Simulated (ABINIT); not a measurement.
# Ti3O4 (P1) in ABINIT: single point with PBE

Aim: the single point of Ti3O4 with PBE.

Everything below comes from runs of ABINIT 10.8.3 (patched build). Logs are shortened: lines on timing, memory, paths and dates and some standing lists are left out, and cuts for length are marked. The log counts tension as positive stress, the text compression.

## 1. The cell of the first run

The typed cell holds 7 atoms: a = 5.026 Å, b = 5.026 Å, c = 5.026 Å, α = 131.46°, β = 131.46°, γ = 71.09°.

The cell comes from a database or a generator and needn't be the stable form of this composition.

## 2. Single point, PBE (atoms moved at random, drawn with an rms of 0.05 Å)

The input, run.abi:

```
# Pseudopotentials
pp_dirpath "./"
pseudos "Ti.GGA_PBE-JTH.xml, O.GGA_PBE-JTH.xml"

# Structure
acell 3*1.0
rprim
    -3.9040020005     3.9040020005     7.7273433091
     3.9040020005    -3.9040020005     7.7273433091
     3.9040020005     3.9040020005    -7.7273433091
ntypat 2
znucl 22 8
natom 7
typat 1 1 1 2 2 2 2
xred
     0.7364950000     0.2479110000     0.4865220000
     0.5110580000     0.4957450000     0.0044210000
     0.2573360000     0.7671190000     0.5129770000
     0.7480080000     0.7632980000    -0.0125380000
     0.5022640000     0.0062170000     0.5010100000
     0.2351650000     0.2434670000     0.0023830000
    -0.0082420000     0.5024240000     0.4941360000
chkprim 0
chksymtnons 0
tolsym 1.0e-6

# Plane-wave basis
ecut 23.0
pawecutdg 45.0
pawxcdev 0

# k points
kptopt 1
ngkpt 9 9 9
nshiftk 1
shiftk 0.0 0.0 0.0

# Exchange and correlation
ixc 11

# Bands and occupations
nband 36
occopt 3
tsmear 0.05 eV

# SCF cycle
nstep 100
tolvrs 1.0e-9

# Output
iomode 3
prtwf 0
prtden 0
prteig 0
prtebands 0
enunit 1
```

Potentials or basis: JTH PAW PBE v2.0.

The run is started by

```bash
mpirun --bind-to none -np 4 abinit run.abi > log 2>&1
```

run.abo:

```text
.Version 10.8.3 of ABINIT
 Symmetries : space group P1 (#  1); Bravais aP (primitive triclinic)
================================================================================
 Values of the parameters that define the memory need of the present run
     intxc =       0    ionmov =       0      iscf =      17    lmnmax =      18
     lnmax =       6     mgfft =      45  mpssoang =       3    mqgrid =    3001
     natom =       7  nloc_mem =       2    nspden =       1   nspinor =       1
    nsppol =       1      nsym =       1    n1xccc =       1    ntypat =       2
    occopt =       3   xclevel =       2
       mpw =        2500          nfft =       91125          nkpt =         365
Pmy_natom=         2
 PAW method is used; the additional fine FFT grid is defined by:
   mgfftf=        60    nfftf =    216000
================================================================================
================================================================================

--------------------------------------------------------------------------------
------------- Echo of variables that govern the present computation ------------
--------------------------------------------------------------------------------
 -outvars: echo values of preprocessed input variables --------
            acell      1.0000000000E+00  1.0000000000E+00  1.0000000000E+00 Bohr
              amu      4.78800000E+01  1.59994000E+01
          chkprim           0
      chksymtnons           0
             ecut      2.30000000E+01 Hartree
           enunit           1
                       outvar_i_n : Printing only first  50 k-points.
              ixc          11
                       outvar_i_n : Printing only first  50 k-points.
         kptrlatt        9    0    0      0    9    0      0    0    9
          kptrlen      7.02720360E+01
            natom           7
            nband          36
            ngfft          45      45      45
          ngfftdg          60      60      60
             nkpt         365
            nstep         100
             nsym           1
           ntypat           2
                       prtocc : prtvol=0, do not print more k-points.
           occopt           3
        pawecutdg      4.50000000E+01 Hartree
         pawxcdev           0
           prtden           0
        prtebands           0
           prteig           0
            prtwf           0
            rprim     -3.9040020005E+00  3.9040020005E+00  7.7273433091E+00
                       3.9040020005E+00 -3.9040020005E+00  7.7273433091E+00
                       3.9040020005E+00  3.9040020005E+00 -7.7273433091E+00
          spgroup           1
           tolsym      1.00000000E-06
           tolvrs      1.00000000E-09
           tsmear      1.83746611E-03 Hartree
            typat      1  1  1  2  2  2  2
           useylm           1
                       outvars : Printing only first  50 k-points.
           xangst     -4.2599041283E-03  2.0144801527E+00  2.0359143811E+00
                      -2.2501879614E-02  4.0768646007E-02  4.0988742944E+00
                       2.1129289749E+00  6.5985129901E-03  2.0915020684E+00
                       5.6853812614E-03 -5.7490112551E-02  6.2312022764E+00
                       1.0253105814E-02  2.0598289187E+00  3.0549919944E-02
                       2.2074236475E-02 -1.2228114712E-02  1.9474459675E+00
                       2.0758293831E+00 -3.4149473928E-02  1.8810016295E-04
            xcart     -8.0500521250E-03  3.8068157747E+00  3.8473205961E+00
                      -4.2522389789E-02  7.7041575478E-02  7.7457498409E+00
                       3.9928570860E+00  1.2469382390E-02  3.9523661011E+00
                       1.0743813505E-02 -1.0864056767E-01  1.1775265738E+01
                       1.9375561928E-02  3.8925125226E+00  5.7730981862E-02
                       4.1714261375E-02 -2.3107787841E-02  3.6801395236E+00
                       3.9227490181E+00 -6.4533153068E-02  3.5545779222E-04
             xred      7.3649500000E-01  2.4791100000E-01  4.8652200000E-01
                       5.1105800000E-01  4.9574500000E-01  4.4210000000E-03
                       2.5733600000E-01  7.6711900000E-01  5.1297700000E-01
                       7.4800800000E-01  7.6329800000E-01 -1.2538000000E-02
                       5.0226400000E-01  6.2170000000E-03  5.0101000000E-01
                       2.3516500000E-01  2.4346700000E-01  2.3830000000E-03
                      -8.2420000000E-03  5.0242400000E-01  4.9413600000E-01
            znucl       22.00000    8.00000

================================================================================

 chkinp: Checking input parameters for consistency.

================================================================================
== DATASET  1 ==================================================================

[... 153 lines left out ...]
    1      -0.068508716403     -0.026541725466      0.010441680621
    2       0.107023459808     -0.068836987892      0.009976457020
    3       0.080555841945      0.019127632947      0.024338047694
    4      -0.010800778137      0.131500873834     -0.113043381938
    5       0.029191540748      0.054491967233     -0.020462457483
    6      -0.061048923985     -0.124337620435      0.102912286292
    7      -0.076107509057      0.014722642118     -0.014431074196

 cartesian coordinates (angstrom) at end:
    1     -0.00425990412826     2.01448015271041     2.03591438111688
    2     -0.02250187961444     0.04076864600729     4.09887429435913
    3      2.11292897488693     0.00659851299013     2.09150206840328
    4      0.00568538126138    -0.05749011255148     6.23120227639103
    5      0.01025310581404     2.05982891872369     0.03054991994385
    6      0.02207423647451    -0.01222811471152     1.94744596751961
    7      2.07582938306576    -0.03414947392827     0.00018810016295

 cartesian forces (hartree/bohr) at end:
    1      0.00205940055226     0.00743752772061     0.00615425697427
    2      0.00753589441957    -0.01498394549933    -0.00246687634770
    3     -0.00556940259357    -0.01343348174606    -0.00644605784100
    4     -0.00236651120915     0.01586184772417    -0.00780594441286
    5     -0.00436087722776    -0.00111729871621    -0.00541077532075
    6      0.00274143008219    -0.00536092859110     0.01199948080726
    7     -0.00003993402353     0.01159627910792     0.00397591614078
 frms,max,avg= 7.9763166E-03 1.5861848E-02   2.592E-06 -6.673E-07 -3.990E-06 h/b

 cartesian forces (eV/Angstrom) at end:
    1      0.10589863423074     0.38245305256549     0.31646461761232
    2      0.38751127160027    -0.77050545705057    -0.12685188209314
    3     -0.28639019616377    -0.69077740525638    -0.33146962148081
    4     -0.12169089916301     0.81564900452459    -0.40139780058691
    5     -0.22424532321382    -0.05745381001527    -0.27823325383163
    6      0.14097000276349    -0.27567003193401     0.61703811217008
    7     -0.00205349005389     0.59630464716616     0.20444982821008
 frms,max,avg= 4.1015869E-01 8.1564900E-01   1.333E-04 -3.431E-05 -2.052E-04 e/A
 length scales=  1.000000000000  1.000000000000  1.000000000000 bohr
              =  0.529177210544  0.529177210544  0.529177210544 angstroms
 Fermi (or HOMO) energy (eV) =   9.45256   Average Vxc (eV)= -11.78794
 Eigenvalues (   eV  ) for nkpt= 365  k points:
 kpt#   1, nband= 36, wtk=  0.00137, kpt=  0.0000  0.0000  0.0000 (reduced coord)
 -48.79712  -48.68430  -48.54485  -25.26209  -25.23609  -25.22051  -25.09662  -25.03386
 -25.00503  -24.84453  -24.81255  -24.63704  -12.05890  -11.33994  -10.80935  -10.03147
   2.50377    2.62820    2.64898    2.69891    3.08920    3.14263    3.34590    4.06567
   4.08873    5.30676    5.55900    5.64210    6.70302    8.66150    8.86611    9.84750
   9.89764    9.98038   10.16956   10.53422
 prteigrs : prtvol=0 or 1, do not print more k-points.

--- !EnergyTerms
iteration_state     : {dtset: 1, }
comment             : Components of total free energy in Hartree
kinetic             :  5.40490420410551E+01
hartree             :  4.85800675034595E+01
xc                  : -2.17321410633450E+01
Ewald energy        : -1.84925292405892E+02
psp_core            :  1.20808515079455E+01
local_psp           : -1.52796155796493E+02
PAW spherical_terms :  3.79581229456180E+00
internal            : -2.40947815918708E+02
'-kT*entropy'       : -6.92164454349018E-04
total_energy        : -2.40948508083163E+02
total_energy_eV     : -6.55654291884381E+03
...

--- !EnergyTermsDC
iteration_state     : {dtset: 1, }
comment             : '"Double-counting" decomposition of free energy'
band_energy         : -2.64780860722857E+01
Ewald energy        : -1.84925292405892E+02
psp_core            :  1.20808515079455E+01
xc_dc               : -4.38394938862899E+01
PAW spherical_terms :  2.21420694598529E+00
internal            : -2.40947813910537E+02
'-kT*entropy'       : -6.92164454349018E-04
total_energy_dc     : -2.40948506074991E+02
total_energy_dc_eV  : -6.55654286419868E+03
...

--- !EnergyTermsWithPAWCore
iteration_state     : {dtset: 1, }
comment             : 'Components of total free energy, including PAW core contributions'
Total energy        : -2.86287704134896E+03
Total energy DC     : -2.86287703934079E+03
Total energy (eV)   : -7.79028529468980E+04
Total energy DC (eV): -7.79028528922528E+04
...

 Cartesian components of stress tensor (hartree/bohr^3)
  sigma(1 1)= -1.28715531E-04  sigma(3 2)=  3.80618695E-06
  sigma(2 2)= -1.02965032E-04  sigma(3 1)=  4.55189741E-06
  sigma(3 3)=  2.48837819E-06  sigma(2 1)= -7.55229712E-08

-Cartesian components of stress tensor (GPa)         [Pressure=  2.2477E+00 GPa]
- sigma(1 1)= -3.78694167E+00  sigma(3 2)=  1.11981886E-01
- sigma(2 2)= -3.02933582E+00  sigma(3 1)=  1.33921445E-01
- sigma(3 3)=  7.32106139E-02  sigma(2 1)= -2.22196253E-03

== END DATASET(S) ==============================================================
================================================================================

 -outvars: echo values of variables after computation  --------
            acell      1.0000000000E+00  1.0000000000E+00  1.0000000000E+00 Bohr
           etotal     -2.4094850607E+02
            fcart      2.0594005523E-03  7.4375277206E-03  6.1542569743E-03
                       7.5358944196E-03 -1.4983945499E-02 -2.4668763477E-03
                      -5.5694025936E-03 -1.3433481746E-02 -6.4460578410E-03
                      -2.3665112092E-03  1.5861847724E-02 -7.8059444129E-03
                      -4.3608772278E-03 -1.1172987162E-03 -5.4107753208E-03
                       2.7414300822E-03 -5.3609285911E-03  1.1999480807E-02
                      -3.9934023529E-05  1.1596279108E-02  3.9759161408E-03
            rprim     -3.9040020005E+00  3.9040020005E+00  7.7273433091E+00
                       3.9040020005E+00 -3.9040020005E+00  7.7273433091E+00
                       3.9040020005E+00  3.9040020005E+00 -7.7273433091E+00
           strten     -1.2871553112E-04 -1.0296503163E-04  2.4883781892E-06
                       3.8061869485E-06  4.5518974075E-06 -7.5522971229E-08
           xangst     -4.2599041283E-03  2.0144801527E+00  2.0359143811E+00
                      -2.2501879614E-02  4.0768646007E-02  4.0988742944E+00
                       2.1129289749E+00  6.5985129901E-03  2.0915020684E+00
                       5.6853812614E-03 -5.7490112551E-02  6.2312022764E+00
                       1.0253105814E-02  2.0598289187E+00  3.0549919944E-02
                       2.2074236475E-02 -1.2228114712E-02  1.9474459675E+00
                       2.0758293831E+00 -3.4149473928E-02  1.8810016295E-04
             xred      7.3649500000E-01  2.4791100000E-01  4.8652200000E-01
                       5.1105800000E-01  4.9574500000E-01  4.4210000000E-03
                       2.5733600000E-01  7.6711900000E-01  5.1297700000E-01
                       7.4800800000E-01  7.6329800000E-01 -1.2538000000E-02
                       5.0226400000E-01  6.2170000000E-03  5.0101000000E-01
                       2.3516500000E-01  2.4346700000E-01  2.3830000000E-03
                      -8.2420000000E-03  5.0242400000E-01  4.9413600000E-01
 Calculation completed.
```

It took 16 min on 4 MPI ranks of Arm Neoverse V1, shared host; peak memory 1.4 GiB.

Results:

| Quantity | Value |
| --- | --- |
| Free energy | -6556.5429 eV |
| Pressure | 2.2 GPa |
| Largest force | 0.917 eV/Å |
| Band gap on the k mesh | none (metal or under the smearing width) |
| Valence electrons inside the program's atomic spheres | Ti 10.39, 10.36; O 4.60, 4.59, 4.57 |

Forces in eV/Å, atoms in the order of the input:
```
Ti   0.106  0.382  0.316
Ti   0.388 -0.771 -0.127
Ti  -0.286 -0.691 -0.331
O   -0.122  0.816 -0.401
O   -0.224 -0.057 -0.278
O    0.141 -0.276  0.617
O   -0.002  0.596  0.204
```

Levels at points of the mesh, in eV from the Fermi level:
```
           k point  band 26  band 27  band 28  band 29  band 30  band 31  band 32  band 33  band 34  band 35
(0.00, 0.00, 0.00)    -4.15    -3.89    -3.81    -2.75    -0.79    -0.59     0.39     0.45     0.53     0.72
```

Caveat: semilocal functionals often make such compounds metallic where correlation or magnetic order opens a gap, which also shifts bond lengths.
